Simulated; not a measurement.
# LiAg: response to strain

LiAg is deformed so: zz strain of -1 %. What stress and forces result, by LAPW, PAW and all-electron datasets made for the crystal?

Computed with an electronic-structure code (DFT LDA, scalar-relativistic, unless a step's input says otherwise).

### 1 Starting point

The structure is cubic, space group Pm-3m (No. 221). Conventional cell: a = 3.168 Å, b = 3.168 Å, c = 3.168 Å, α = 90.00°, β = 90.00°, γ = 90.00°. Li (site symmetry m-3m) is surrounded by 8 Ag at 2.74 Å. Ag (site symmetry m-3m) is surrounded by 8 Li at 2.74 Å.

Coordinates:

```cif
data_structure
_symmetry_space_group_name_H-M 'P 1'
_symmetry_Int_Tables_number 1
_cell_length_a 3.1680
_cell_length_b 3.1680
_cell_length_c 3.1680
_cell_angle_alpha 90.000
_cell_angle_beta 90.000
_cell_angle_gamma 90.000
_cell_volume 31.79
loop_
_atom_site_label
_atom_site_type_symbol
_atom_site_fract_x
_atom_site_fract_y
_atom_site_fract_z
_atom_site_occupancy
Li1 Li 0.00000 0.00000 0.00000 1
Ag1 Ag 0.50000 0.50000 0.50000 1
```

Atoms are numbered in the order of the input: Li1, Ag2.

### 2 After the deformation

Space group Pm-3m before, P4/mmm after.

### 3 All-electron LAPW

Input file input.yaml:

```yaml
crystal:
  lattice:
    - [3.168, 0.0, 0.0]
    - [0.0, 3.168, 0.0]
    - [0.0, 0.0, 3.13632]
  atoms:
    - { symbol: Li, position: [0.0, 0.0, 0.0] }
    - { symbol: Ag, position: [0.5, 0.5, 0.5] }
kpoints:
  mp_grid: { grid: [13, 13, 13] }
  band_path:
    path:
      - [0.0, 0.0, 0.0]
      - [0.0, 0.5, 0.0]
      - [0.5, 0.5, 0.0]
      - [0.0, 0.0, 0.0]
      - [0.0, 0.0, 0.5]
      - [0.0, 0.5, 0.5]
      - [0.5, 0.5, 0.5]
      - [0.0, 0.0, 0.5]
      - [0.0, 0.5, 0.0]
    npoints: 5
scf:
  occupations: { method: fermi_dirac, width: 0.05 }
hamiltonian:
  xc: lda
  pseudopotentials: { kind: all_electron, lapw: { basis_error: 0.0005 } }
output:
  forces: true
  stress: true
  eigenvalues: true
```

Started as:

```console
> dft run input.yaml --threads 1 --pin off --max-ram 3072MiB --backend cpu --events-out ev --progress --plain --runs-dir out
```

Log, shortened:

```text
LAPW: plane waves up to 7.489 Å⁻¹, error target 5.0e-4 eV per atom; small_component_spin mean_spin; Li in spheres of 1.166 Å, 3 of its electrons in bands, Dirac shells []; Ag in spheres of 1.568 Å, 19 of its electrons in bands, Dirac shells []
[...]
Pseudopotentials: kind: all_electron
Pseudopotential: Li, LAPW, valence charge 3, Koelling and Harmon's equation, gaussian nucleus
Pseudopotential: Ag, LAPW, valence charge 19, Koelling and Harmon's equation, gaussian nucleus
Functional definition: SPW92
[...]
Crystal: 2 atoms, lattice volume = 31.477 Å³
Basis set: ecut = 213.6811489112541 eV, 251 PW (Γ), exchange–correlation at level 2
Bands: 15, of which v1, the nominal top of the filled ones, is band 11 counted from 1 (10 counted from 0)
Symmetry: 16 space group operations
Space group: P4/mmm (ITA 123), of the structure as read, at distance tolerance 3.2e-5 Å
k-points: 196 of 2197
[...]
SCF iter   1: F=—  HF=-144726.708061 eV  |F-HF|=—  |Δ(HF+E_count)|=         —  Δρ=2.01e-2  dr2=1.72e-1  ethr=7.79e-4  ⟨swp⟩=2.6  Hψ=20038  notcnv=0
[...]
SCF iter   8: F=-144726.075451 eV  HF=-144726.075451 eV  |F-HF|=8.73e-10  |Δ(HF+E_count)|=   5.49e-8  Δρ=5.55e-7  dr2=1.46e-10  ethr=1.32e-10  ⟨swp⟩=2.2  Hψ=8118  notcnv=0
[...]
NSCF: frozen V_eff on 41 k-points
SCF converged after 8 iterations
Free energy (F): -144726.075451 eV
[...]
E sigma→0 (E₀):  -144726.073090 eV
Entropy (-TS):   -0.004722 eV (-2.361 meV/atom)
Fermi energy:    10.741848 eV
[...]
--- Forces (eV/Å), atoms counted from 1 ---
  atom   1  Li     0.00000000     0.00000000     0.00000000
  atom   2  Ag     0.00000000     0.00000000     0.00000000
[...]
--- Stress (GPa, compression-positive) ---
       -4.858213       0.000000       0.000000
        0.000000      -4.858213       0.000000
        0.000000       0.000000      -4.755160
  P = ⅓ Tr σ = -4.8239 GPa (-48.239 kbar)
--- Band table (eV; the first three rows and the last of 196) ---
  k-point 0: bands = ["-81.1468", "-44.6760", "-44.6760", "-44.6721", "-34.0106", "4.5967", "5.4169", "5.4350", "6.8450", "6.8680", "6.8680", "17.4293", "17.4293", "17.7107", "22.4076"]
[...]
```

Run time: 24 s. Hardware: 1 thread of Arm Neoverse V2, shared host; peak memory 0.51 GiB.

Result: pressure -4.82 GPa; no gap.

### 4 PAW on the default files

Input file input.yaml:

```yaml
crystal:
  lattice:
    - [3.168, 0.0, 0.0]
    - [0.0, 3.168, 0.0]
    - [0.0, 0.0, 3.13632]
  atoms:
    - { symbol: Li, position: [0.0, 0.0, 0.0] }
    - { symbol: Ag, position: [0.5, 0.5, 0.5] }
kpoints:
  mp_grid: { grid: [13, 13, 13] }
scf:
  occupations: { method: fermi_dirac, width: 0.05 }
hamiltonian:
  xc: lda
  pseudopotentials: { kind: paw }
output:
  forces: true
  stress: true
  eigenvalues: true
  efg: { contact_densities: true }
```

Started as:

```console
> dft run input.yaml --threads 1 --pin off --max-ram 3072MiB --backend cpu --events-out ev --progress --plain --runs-dir out
```

Log, shortened:

```text
Ag: output.efg is read without spin–orbit coupling, which moves field gradients at and beside such atoms by some per cent and up to a factor of two; PAW files take it under magnetization.noncollinear and magnetization.spin_orbit
[...]
Pseudopotentials: kind: paw
Pseudopotential: Li, paw, valence charge 3, recommended cutoff 420 eV (normal)
Pseudopotential: Ag, paw, valence charge 19, recommended cutoff 420 eV (normal)
Functional definition: SPW92
[...]
Crystal: 2 atoms, lattice volume = 31.477 Å³
Basis set: ecut = 420 eV, 619 PW (Γ)
Bands: 15, of which v1, the nominal top of the filled ones, is band 11 counted from 1 (10 counted from 0)
Symmetry: 16 space group operations
Space group: P4/mmm (ITA 123), of the structure as read, at distance tolerance 3.2e-5 Å
k-points: 196 of 2197
[...]
--- Forces (eV/Å), atoms counted from 1 ---
  atom   1  Li    -0.00000000    -0.00000000     0.00000000
  atom   2  Ag     0.00000000     0.00000000     0.00000000
[...]
--- Stress (GPa, compression-positive) ---
       -4.863219       0.000000       0.000000
        0.000000      -4.863219       0.000000
        0.000000       0.000000      -4.759618
  P = ⅓ Tr σ = -4.8287 GPa (-48.287 kbar)
--- PAW observables at the nuclei: V_zz in 10²¹ V/m², potentials from the cell's mean, atoms counted from 1 ---
  atom   1  Li V_zz =    +0.003785   η = 0.0000   by run symmetry: allowed
            electrostatic potential = -170.878761 V   contact ρ = 91.552782 e/Å³
  atom   2  Ag V_zz =    -0.417971   η = 0.0000   by run symmetry: allowed
            electrostatic potential = -7475.023102 V   contact ρ = 944583.712120 e/Å³
--- Band table (eV; the first three rows and the last of 196) ---
  k-point 0: bands = ["-81.8848", "-45.4073", "-45.4073", "-45.4034", "-34.6932", "3.8856", "4.7086", "4.7265", "6.1348", "6.1579", "6.1579", "16.7199", "16.7199", "17.0014", "21.6899"]
[...]
```

Run time: 5.1 s. Hardware: 1 thread of Arm Neoverse V2, shared host; peak memory 0.38 GiB.

Result: pressure -4.83 GPa; no gap; Vzz Li1 0 (by symmetry or below 0.004), Ag2 -0.42 (η = 0.00) (10²¹ V/m²).

### 5 Datasets made for this crystal

input.yaml: that of step 4 with these lines changed.

```diff
@@ -14,3 +14,3 @@
   xc: lda
-  pseudopotentials: { kind: paw }
+  pseudopotentials: { kind: all_electron, datasets: crystal }
 output:
```

Started as:

```console
> dft run input.yaml --threads 1 --pin off --max-ram 3072MiB --backend cpu --events-out ev --progress --plain --runs-dir out
```

Log, shortened:

```text
[...]
Ag: output.efg is read without spin–orbit coupling, which moves field gradients at and beside such atoms by some per cent and up to a factor of two; PAW files take it under magnetization.noncollinear and magnetization.spin_orbit
[...]
Pseudopotentials: kind: all_electron
Pseudopotential: Li, paw, valence charge 1, recommended cutoff 260 eV (normal), Koelling and Harmon's equation, gaussian nucleus
Pseudopotential: Ag, paw, valence charge 19, recommended cutoff 260 eV (normal), Koelling and Harmon's equation, gaussian nucleus
Functional definition: SPW92
[...]
Crystal: 2 atoms, lattice volume = 31.477 Å³
Basis set: ecut = 260 eV, 305 PW (Γ)
Bands: 10, of which v1, the nominal top of the filled ones, is band 6 counted from 1 (5 counted from 0)
Symmetry: 16 space group operations
Space group: P4/mmm (ITA 123), of the structure as read, at distance tolerance 3.2e-5 Å
[...]
--- Forces (eV/Å), atoms counted from 1 ---
  atom   1  Li    -0.00000000    -0.00000000     0.00000000
  atom   2  Ag     0.00000000    -0.00000000     0.00000000
[...]
--- Stress (GPa, compression-positive) ---
       -4.860063       0.000000       0.000000
        0.000000      -4.860063       0.000000
        0.000000       0.000000      -4.756831
  P = ⅓ Tr σ = -4.8257 GPa (-48.257 kbar)
  It holds what live shells' own plane waves past their cutoff add
--- PAW observables at the nuclei: V_zz in 10²¹ V/m², potentials from the cell's mean, atoms counted from 1 ---
  atom   1  Li V_zz =    +0.003259   η = 0.0000   by run symmetry: allowed
            electrostatic potential = -170.532188 V   contact ρ = 91.559084 e/Å³
  atom   2  Ag V_zz =    -0.422548   η = 0.0000   by run symmetry: allowed
            electrostatic potential = -7470.939675 V   contact ρ = 944564.669988 e/Å³
--- Band table (eV; the first three rows and the last of 196) ---
  k-point 0: bands = ["4.5968", "5.4171", "5.4351", "6.8452", "6.8682", "6.8682", "17.4293", "17.4293"]
[...]
```

Run time: 10 s. Hardware: 1 thread of Arm Neoverse V2, shared host; peak memory 0.51 GiB.

In short: pressure -4.83 GPa; no gap; Vzz Li1 0 (by symmetry or below 0.004), Ag2 -0.42 (η = 0.00) (10²¹ V/m²).

### 6 Stress and forces compared

Stress (GPa, compression positive):

```
          method     xx     yy     zz    yz    xz    xy
            LAPW  -4.86  -4.86  -4.76  0.00  0.00  0.00
             PAW  -4.86  -4.86  -4.76  0.00  0.00  0.00
crystal datasets  -4.86  -4.86  -4.76  0.00  0.00  0.00
```

```
          method  pressure (GPa)  Vzz Ag2 (10²¹ V/m²)  SCF cycles, all passes
            LAPW           -4.82                    –                       8
             PAW           -4.83                -0.42                       6
crystal datasets           -4.83                -0.42                       8
```

### 7 Outcome

| quantity | value |
| --- | --- |
| pressure | LAPW -4.82, PAW -4.83, crystal datasets -4.83 GPa |
| largest shear or deviatoric stress (LAPW) | 0.07 GPa |

**Reading.** The largest part of the stress beyond the pressure is 0.07 GPa in size, in the zz component; the atoms are carried along and not relaxed. No run of the undeformed cell stands beside it, so the pressure holds what the given cell had before the change. PAW: stress within 0.01 GPa of LAPW. Crystal datasets: stress within 0.01 GPa of LAPW.
